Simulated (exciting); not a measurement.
# TaTi3 (Fm-3m) in exciting: reference runs

Reference runs on TaTi3: the cell as given.

Everything below comes from runs of exciting sodium. Logs are shortened: lines on timing, memory, paths and dates and some standing lists are left out, and cuts for length are marked.

## Step 1: The structure

The structure is cubic, space group Fm-3m (No. 225). The conventional cell has a = 6.533 Å, b = 6.533 Å, c = 6.533 Å, α = 90.00°, β = 90.00°, γ = 90.00°. Ta (site symmetry m-3m) is surrounded by 8 Ti at 2.83 Å. Ti (site symmetry m-3m) has 8 Ti at 2.83 Å as nearest neighbours. Around Ti (site symmetry -43m) lie 4 Ti at 2.83 Å and 4 Ta at 2.83 Å.

The cell comes from a database or a generator and needn't be the stable form of this composition.

## Step 2: Single point, PBEsol

input.xml reads:

```xml
<input>
  <title>TaTi3</title>
  <structure speciespath="./" tshift="false">
    <crystal scale="1">
      <basevect>0.000000000000 6.172843298422 6.172843298422</basevect>
      <basevect>6.172843298422 0.000000000000 6.172843298422</basevect>
      <basevect>6.172843298422 6.172843298422 0.000000000000</basevect>
    </crystal>
    <species speciesfile="Ta.xml" rmt="2.3">
      <atom coord="0.000000000000 0.000000000000 0.000000000000"/>
    </species>
    <species speciesfile="Ti.xml" rmt="2">
      <atom coord="0.500000000000 0.500000000000 0.500000000000"/>
      <atom coord="0.750000000000 0.750000000000 0.750000000000"/>
      <atom coord="0.250000000000 0.250000000000 0.250000000000"/>
    </species>
  </structure>
  <groundstate do="fromscratch" ngridk="7 7 7" rgkmax="9" gmaxvr="14" lmaxapw="10" lmaxmat="10" lmaxvr="8" xctype="GGA_PBE_SOL" stype="Fermi Dirac" swidth="0.00183747" nempty="30" ValenceRelativity="iora*" epsengy="1e-05" epspot="1e-05" maxscl="60" tforce="true" outputlevel="normal"/>
</input>
```

Potentials or basis: all-electron LAPW+lo, shipped species files, valence relativity iora*.

Launch:

```sh
OMP_NUM_THREADS=1 exciting_smp
```

INFO.OUT:

```text
================================================================================
EXCITING SODIUM started
[... 10 lines left out ...]

 Lattice vectors (cartesian) :
      0.0000000000      6.1728432984      6.1728432984
      6.1728432984      0.0000000000      6.1728432984
      6.1728432984      6.1728432984      0.0000000000

 Reciprocal lattice vectors (cartesian) :
     -0.5089376972      0.5089376972      0.5089376972
      0.5089376972     -0.5089376972      0.5089376972
      0.5089376972      0.5089376972     -0.5089376972

 Unit cell volume                           :     470.4199727882
 Brillouin zone volume                      :       0.5272952421

 Species :    1 (Ta)
     parameters loaded from                 :    Ta.xml
     name                                   :    tantalum
     nuclear charge                         :     -73.00000000
     electronic charge                      :      73.00000000
     atomic mass                            :  329847.84330000
     muffin-tin radius                      :       2.30000000
     # of radial points in muffin-tin       :     450

     atomic positions (lattice) :
       1 :   0.00000000  0.00000000  0.00000000

 Species :    2 (Ti)
     parameters loaded from                 :    Ti.xml
     name                                   :    titanium
     nuclear charge                         :     -22.00000000
     electronic charge                      :      22.00000000
     atomic mass                            :   87256.20311000
     muffin-tin radius                      :       2.00000000
     # of radial points in muffin-tin       :     350

     atomic positions (lattice) :
       1 :   0.50000000  0.50000000  0.50000000
       2 :   0.75000000  0.75000000  0.75000000
       3 :   0.25000000  0.25000000  0.25000000

 Total number of atoms per unit cell        :       4

 Spin treatment                             :    spin-unpolarised

 Number of Bravais lattice symmetries       :      48
 Number of crystal symmetries               :      48

 k-point grid                               :       7    7    7
 Total number of k-points                   :      20
 k-point set is reduced with crystal symmetries

 R^MT_min * |G+k|_max (rgkmax)              :       9.00000000
 Species with R^MT_min                      :       2 (Ti)
 Maximum |G+k| for APW functions            :       4.50000000
 Maximum |G| for potential and density      :      14.00000000

 G-vector grid sizes                        :      40    40    40
 Total number of G-vectors                  :   22075

 Maximum angular momentum used for
     APW functions                          :      10
     computing H and O matrix elements      :      10
     potential and density                  :       8
     inner part of muffin-tin               :       2

 Total nuclear charge                       :    -139.00000000
 Total electronic charge                    :     139.00000000
 Total core charge                          :      76.00000000
 Total valence charge                       :      63.00000000

 Number of empty states                     :      30
 Total number of valence states             :      62

 Maximum Hamiltonian size                   :     805
 Maximum number of plane-waves              :     739
 Total number of local-orbitals             :      66

 Exchange-correlation type                  :      22
     PBEsol, Phys. Rev. Lett. 100, 136406 (2008)
     Generalised gradient approximation (GGA)

 Smearing scheme                            :    Fermi-Dirac
 Smearing width                             :       0.00183747

 Using multisecant Broyden potential mixing
[... 6 lines left out ...]
* Groundstate module started                                                   *
********************************************************************************
 Output level for this task is set to normal

++++++++++++++++++++++++++++++++++++++++++++++++++++++++++++++++++++++++++++++++
[... 5 lines left out ...]
+ SCF iteration number :    1                                                  +
++++++++++++++++++++++++++++++++++++++++++++++++++++++++++++++++++++++++++++++++
 Total energy                               :    -18156.25267577
 _______________________________________________________________
 Fermi energy                               :         0.37759389
 Kinetic energy                             :     20131.86919763
 Coulomb energy                             :    -37852.17394508
 Exchange energy                            :      -427.71457267
 Correlation energy                         :        -8.23335566

 DOS at Fermi energy (states/Ha/cell)       :       240.09925443

 Electron charges :
     core                                   :        76.00000000
     core leakage                           :         0.00000966
     valence                                :        63.00000000
     interstitial                           :        10.78004984
     charge in muffin-tin spheres :
                  atom     1    Ta          :        69.96850720
                  atom     2    Ti          :        19.29567669
                  atom     3    Ti          :        19.47788313
                  atom     4    Ti          :        19.47788313
     total charge in muffin-tins            :       128.21995016
     total charge                           :       139.00000000

++++++++++++++++++++++++++++++++++++++++++++++++++++++++++++++++++++++++++++++++
+ SCF iteration number :    2                                                  +
++++++++++++++++++++++++++++++++++++++++++++++++++++++++++++++++++++++++++++++++
 Total energy                               :    -18172.76311353
 _______________________________________________________________
 Fermi energy                               :         0.37224826
 Kinetic energy                             :     20122.61592453
 Coulomb energy                             :    -37859.01489972
 Exchange energy                            :      -428.12830214
 Correlation energy                         :        -8.23583620
[... 497 lines left out ...]
 DOS at Fermi energy (states/Ha/cell)       :       275.30922346

 Electron charges :
     core                                   :        76.00000000
     core leakage                           :         0.00000919
     valence                                :        63.00000000
     interstitial                           :        10.22482031
     charge in muffin-tin spheres :
                  atom     1    Ta          :        70.19901724
                  atom     2    Ti          :        19.50423274
                  atom     3    Ti          :        19.53596485
                  atom     4    Ti          :        19.53596485
     total charge in muffin-tins            :       128.77517969
     total charge                           :       139.00000000

 RMS change in effective potential (target) :  0.292939E-07  ( 0.100000E-04)
 Absolute change in total energy   (target) :  0.690668E-05  ( 0.100000E-04)
 Charge distance                   (target) :  0.474148E-08  ( 0.100000E-04)
 Abs. change in max-nonIBS-force   (target) :   0.00000      ( 0.500000E-04)

++++++++++++++++++++++++++++++++++++++++++++++++++++++++++++++++++++++++++++++++
| Convergency criteria checked for the last 2 iterations                       +
| Convergence targets achieved. Performing final SCF iteration                 +
++++++++++++++++++++++++++++++++++++++++++++++++++++++++++++++++++++++++++++++++
 Total energy                               :    -18180.07588453
 _______________________________________________________________
 Fermi energy                               :         0.37385529
 Kinetic energy                             :     20117.32114939
 Coulomb energy                             :    -37860.82881648
 Exchange energy                            :      -428.33130267
 Correlation energy                         :        -8.23691477

 DOS at Fermi energy (states/Ha/cell)       :       275.30923414

 Electron charges :
     core                                   :        76.00000000
     core leakage                           :         0.00000919
     valence                                :        63.00000000
     interstitial                           :        10.22482049
     charge in muffin-tin spheres :
                  atom     1    Ta          :        70.19901730
                  atom     2    Ti          :        19.50423261
                  atom     3    Ti          :        19.53596480
                  atom     4    Ti          :        19.53596480
     total charge in muffin-tins            :       128.77517951
     total charge                           :       139.00000000

++++++++++++++++++++++++++++++++++++++++++++++++++++++++++++++++++++++++++++++++
+ Self-consistent loop stopped                                                 +
++++++++++++++++++++++++++++++++++++++++++++++++++++++++++++++++++++++++++++++++
 STATE.OUT is written

--------------------------------------------------------------------------------
- Writing atomic positions and forces                                          -
--------------------------------------------------------------------------------

 Atomic positions (lattice) :
 atom     1  Ta  :     0.00000000    0.00000000    0.00000000
 atom     2  Ti  :     0.50000000    0.50000000    0.50000000
 atom     3  Ti  :     0.75000000    0.75000000    0.75000000
 atom     4  Ti  :     0.25000000    0.25000000    0.25000000

 Total atomic forces including IBS (cartesian) :
 atom     1  Ta  :     0.00000000   -0.00000000   -0.00000000
 atom     2  Ti  :    -0.00000000    0.00000000   -0.00000000
 atom     3  Ti  :     0.00000000    0.00000000    0.00000000
 atom     4  Ti  :    -0.00000000    0.00000000    0.00000000

 Atomic force components including IBS (cartesian) :
 atom     1  Ta  :    -0.00000000   -0.00000000   -0.00000000   HF force
                 :     0.00000000   -0.00000000   -0.00000000   core correction
                 :    -0.00000000    0.00000000    0.00000000   IBS correction
 atom     2  Ti  :    -0.00000000    0.00000000    0.00000000   HF force
                 :    -0.00000000    0.00000000    0.00000000   core correction
                 :    -0.00000000    0.00000000    0.00000000   IBS correction
 atom     3  Ti  :    -0.00000000    0.00000000    0.00000000   HF force
                 :     0.00000000   -0.00000000    0.00000000   core correction
                 :     0.00000000   -0.00000000    0.00000000   IBS correction
 atom     4  Ti  :     0.00000000   -0.00000000   -0.00000000   HF force
                 :    -0.00000000    0.00000000    0.00000000   core correction
                 :    -0.00000000   -0.00000000   -0.00000000   IBS correction

********************************************************************************
* Groundstate module stopped                                                   *
********************************************************************************

--------------------------------------------------------------------------------
- CAUTION! Warnings have been written in file WARNING.OUT !                    -
--------------------------------------------------------------------------------
================================================================================
| EXCITING SODIUM stopped                                                      =
================================================================================
```

Run time: 5.5 min. Hardware: 1 thread of Intel Xeon Platinum 8375C at 2.90GHz (Ice Lake), shared host; peak memory 0.22 GiB.

Results:

```yaml
Free_energy: -494705.1481 eV
Band_gap_on_the_k_mesh: none (metal or under the smearing width)
All_electrons_inside_the_program's_atomic_spheres: Ta 70.20; Ti 19.50, 19.54 (radii Ta 2.3, Ti 2.0 bohr)
```

Levels at points of the mesh, in eV from the Fermi level:
| k point | band 29 | band 30 | band 31 | band 32 | band 33 | band 34 | band 35 | band 36 |
| --- | --- | --- | --- | --- | --- | --- | --- | --- |
| (0.00, 0.00, 0.00) | -1.08 | -0.49 | -0.49 | -0.49 | 0.95 | 0.95 | 0.95 | 2.80 |

Caveat: the log's total energy holds no entropy term; the free energy is that total less TS from the occupations. The run has no spin-orbit coupling, so splittings on Ta are missing.
